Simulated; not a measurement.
## Molecular dynamics of Cs3Ga4Cl16, charge -1

input.yaml

```yaml
accuracy: low
crystal:
  lattice:
    - [12.043747, 0.0, 0.0]
    - [0.0, 7.25066, 0.0]
    - [0.0, 0.0, 9.657734]
  atoms:
    - { symbol: Cs, position: [0.31932, 0.75, 0.6651616] }
    - { symbol: Cs, position: [0.81932, 0.75, 0.8348384] }
    - { symbol: Cs, position: [0.68068, 0.25, 0.3348384] }
    - { symbol: Ga, position: [0.9275942, 0.75, 0.3062142] }
    - { symbol: Ga, position: [0.5724058, 0.25, 0.8062142] }
    - { symbol: Ga, position: [0.0724058, 0.25, 0.6937858] }
    - { symbol: Ga, position: [0.4275942, 0.75, 0.1937859] }
    - { symbol: Cl, position: [0.2163817, 0.25, 0.5494573] }
    - { symbol: Cl, position: [0.2836183, 0.75, 0.0494573] }
    - { symbol: Cl, position: [0.4100697, 0.25, 0.9145978] }
    - { symbol: Cl, position: [0.4147993, 0.5020537, 0.3303828] }
    - { symbol: Cl, position: [0.5899303, 0.75, 0.0854022] }
    - { symbol: Cl, position: [0.0899303, 0.75, 0.4145978] }
    - { symbol: Cl, position: [0.9100697, 0.25, 0.5854022] }
    - { symbol: Cl, position: [0.0852007, 0.4979463, 0.8303828] }
    - { symbol: Cl, position: [0.4147993, 0.9979463, 0.3303828] }
    - { symbol: Cl, position: [0.5852007, 0.4979463, 0.6696172] }
    - { symbol: Cl, position: [0.9147993, 0.9979463, 0.1696172] }
    - { symbol: Cl, position: [0.9147993, 0.5020537, 0.1696172] }
    - { symbol: Cl, position: [0.7836183, 0.75, 0.4505427] }
    - { symbol: Cl, position: [0.0852007, 0.0020537, 0.8303828] }
    - { symbol: Cl, position: [0.5852007, 0.0020537, 0.6696172] }
    - { symbol: Cl, position: [0.7163817, 0.25, 0.9505427] }
total_charge: -1
basis:
  ecutwfc: 420.0
kpoints:
  mp_grid: { grid: [1, 1, 1] }
hamiltonian:
  xc: pbe
scf:
  occupations: { method: fermi_dirac, width: 0.05 }
  lower_state_search: "off"
md:
  timestep: 2
  n_steps: 400
  ensemble: nve
  temperature: 1800.0
  initial_velocities: maxwell_boltzmann
  seed: 53477
```

Command:

```bash
$ dft run input.yaml --threads 2 --pin off --max-ram 5120MiB --backend cpu --events-out ev --progress --plain --runs-dir out
```

It starts from an unrelaxed structure (largest force component 0.55 eV/Å).

Output, in part (step lines):

```
md step     0: t =     0.00 fs  T =  1800.0 K  F+E_penalty+E_count = -49447.01679888 eV  E_kin = 5.118696 eV  conserved = -49441.89810292 eV  (9 SCF iters)
md step     1: t =     2.00 fs  T =  1782.2 K  F+E_penalty+E_count = -49446.96553014 eV  E_kin = 5.067951 eV  conserved = -49441.89757894 eV  (8 SCF iters)
md step     2: t =     4.00 fs  T =  1752.7 K  F+E_penalty+E_count = -49446.88114203 eV  E_kin = 4.984060 eV  conserved = -49441.89708242 eV  (8 SCF iters)
md step     3: t =     6.00 fs  T =  1713.9 K  F+E_penalty+E_count = -49446.77035345 eV  E_kin = 4.873714 eV  conserved = -49441.89663945 eV  (8 SCF iters)
md step     4: t =     8.00 fs  T =  1667.9 K  F+E_penalty+E_count = -49446.63934815 eV  E_kin = 4.743091 eV  conserved = -49441.89625755 eV  (8 SCF iters)
md step     5: t =    10.00 fs  T =  1616.8 K  F+E_penalty+E_count = -49446.49360467 eV  E_kin = 4.597672 eV  conserved = -49441.89593280 eV  (3 SCF iters)
md step     6: t =    12.00 fs  T =  1562.1 K  F+E_penalty+E_count = -49446.33790050 eV  E_kin = 4.442244 eV  conserved = -49441.89565663 eV  (3 SCF iters)
md step     7: t =    14.00 fs  T =  1505.4 K  F+E_penalty+E_count = -49446.17640472 eV  E_kin = 4.280986 eV  conserved = -49441.89541916 eV  (3 SCF iters)
[... lines left out ...]
md step   400: t =   800.00 fs  T =  1072.2 K  F+E_penalty+E_count = -49444.94442104 eV  E_kin = 3.048934 eV  conserved = -49441.89548741 eV  (8 SCF iters)
```

The steps, from the saved trajectory:

```json
{"time (fs)": "0.0", "T (K)": "1800", "potential energy less start (eV)": "0.000", "conserved less start (meV/atom)": "0.00"}
{"time (fs)": "26.0", "T (K)": "1186", "potential energy less start (eV)": "1.749", "conserved less start (meV/atom)": "0.16"}
{"time (fs)": "52.0", "T (K)": "1003", "potential energy less start (eV)": "2.269", "conserved less start (meV/atom)": "0.11"}
{"time (fs)": "78.0", "T (K)": "636", "potential energy less start (eV)": "3.314", "conserved less start (meV/atom)": "0.20"}
{"time (fs)": "104.0", "T (K)": "1048", "potential energy less start (eV)": "2.141", "conserved less start (meV/atom)": "0.05"}
{"time (fs)": "130.0", "T (K)": "898", "potential energy less start (eV)": "2.569", "conserved less start (meV/atom)": "0.12"}
{"time (fs)": "156.0", "T (K)": "1056", "potential energy less start (eV)": "2.118", "conserved less start (meV/atom)": "0.09"}
{"time (fs)": "182.0", "T (K)": "1014", "potential energy less start (eV)": "2.238", "conserved less start (meV/atom)": "0.11"}
{"time (fs)": "208.0", "T (K)": "922", "potential energy less start (eV)": "2.499", "conserved less start (meV/atom)": "0.10"}
{"time (fs)": "234.0", "T (K)": "816", "potential energy less start (eV)": "2.802", "conserved less start (meV/atom)": "0.15"}
{"time (fs)": "260.0", "T (K)": "1047", "potential energy less start (eV)": "2.143", "conserved less start (meV/atom)": "0.08"}
{"time (fs)": "286.0", "T (K)": "1132", "potential energy less start (eV)": "1.901", "conserved less start (meV/atom)": "0.07"}
{"time (fs)": "312.0", "T (K)": "1014", "potential energy less start (eV)": "2.239", "conserved less start (meV/atom)": "0.13"}
{"time (fs)": "338.0", "T (K)": "1060", "potential energy less start (eV)": "2.107", "conserved less start (meV/atom)": "0.07"}
{"time (fs)": "364.0", "T (K)": "1070", "potential energy less start (eV)": "2.076", "conserved less start (meV/atom)": "0.05"}
{"time (fs)": "390.0", "T (K)": "817", "potential energy less start (eV)": "2.800", "conserved less start (meV/atom)": "0.15"}
{"time (fs)": "416.0", "T (K)": "924", "potential energy less start (eV)": "2.494", "conserved less start (meV/atom)": "0.10"}
{"time (fs)": "442.0", "T (K)": "1069", "potential energy less start (eV)": "2.081", "conserved less start (meV/atom)": "0.10"}
{"time (fs)": "468.0", "T (K)": "1224", "potential energy less start (eV)": "1.639", "conserved less start (meV/atom)": "0.07"}
{"time (fs)": "494.0", "T (K)": "1056", "potential energy less start (eV)": "2.117", "conserved less start (meV/atom)": "0.10"}
{"time (fs)": "520.0", "T (K)": "962", "potential energy less start (eV)": "2.387", "conserved less start (meV/atom)": "0.13"}
{"time (fs)": "546.0", "T (K)": "1164", "potential energy less start (eV)": "1.811", "conserved less start (meV/atom)": "0.13"}
{"time (fs)": "572.0", "T (K)": "1329", "potential energy less start (eV)": "1.341", "conserved less start (meV/atom)": "0.07"}
{"time (fs)": "598.0", "T (K)": "1031", "potential energy less start (eV)": "2.190", "conserved less start (meV/atom)": "0.10"}
{"time (fs)": "624.0", "T (K)": "833", "potential energy less start (eV)": "2.751", "conserved less start (meV/atom)": "0.12"}
{"time (fs)": "650.0", "T (K)": "1037", "potential energy less start (eV)": "2.171", "conserved less start (meV/atom)": "0.04"}
{"time (fs)": "676.0", "T (K)": "939", "potential energy less start (eV)": "2.452", "conserved less start (meV/atom)": "0.13"}
{"time (fs)": "702.0", "T (K)": "1009", "potential energy less start (eV)": "2.252", "conserved less start (meV/atom)": "0.08"}
{"time (fs)": "728.0", "T (K)": "898", "potential energy less start (eV)": "2.568", "conserved less start (meV/atom)": "0.13"}
{"time (fs)": "754.0", "T (K)": "980", "potential energy less start (eV)": "2.334", "conserved less start (meV/atom)": "0.11"}
{"time (fs)": "780.0", "T (K)": "1155", "potential energy less start (eV)": "1.837", "conserved less start (meV/atom)": "0.07"}
```

All steps were run. The conserved energy stayed within 0.29 meV per atom of its start (net change 0.11 meV per atom), so the integration is sound. The temperature averaged 0.58 of the 1800 K drawn at the start: a run that starts near a minimum puts about half its kinetic energy into the potential. A run of 0.8 ps of so small a system gives no equilibrium averages. Limits of this set-up: coarse k mesh, low accuracy level, charged cell in a uniform background, uncorrected.

Mean squared displacements from the first frame to the last, about the centre of mass: Cs 0.66 Å², Ga 0.41 Å², Cl 1.45 Å².

Last frame:

```xyz
23
Lattice="12.0437 0.0000 0.0000 0.0000 7.2507 0.0000 0.0000 0.0000 9.6577" Properties=species:S:1:pos:R:3
Cs 3.603 5.733 6.494
Cs 9.722 5.690 7.483
Cs 8.090 1.192 2.230
Ga 11.263 4.723 3.295
Ga 7.020 2.091 7.926
Ga 0.974 1.874 7.553
Ga 5.074 5.715 1.639
Cl 2.905 1.860 6.345
Cl 3.128 5.948 0.657
Cl 5.176 2.091 9.027
Cl 5.642 3.611 2.030
Cl 6.822 6.119 0.266
Cl 1.200 6.006 3.793
Cl 11.706 0.748 6.303
Cl 0.155 4.035 7.450
Cl 4.881 7.008 3.509
Cl 7.000 4.139 7.230
Cl 11.016 5.327 1.158
Cl 11.628 2.846 4.080
Cl 9.549 5.809 4.193
Cl 1.164 0.897 9.344
Cl 6.774 0.449 6.364
Cl 8.988 1.583 9.029
```

The run took 18 min on 2 threads of Arm Neoverse V1, with other jobs on the host, peak memory 0.83 GiB.
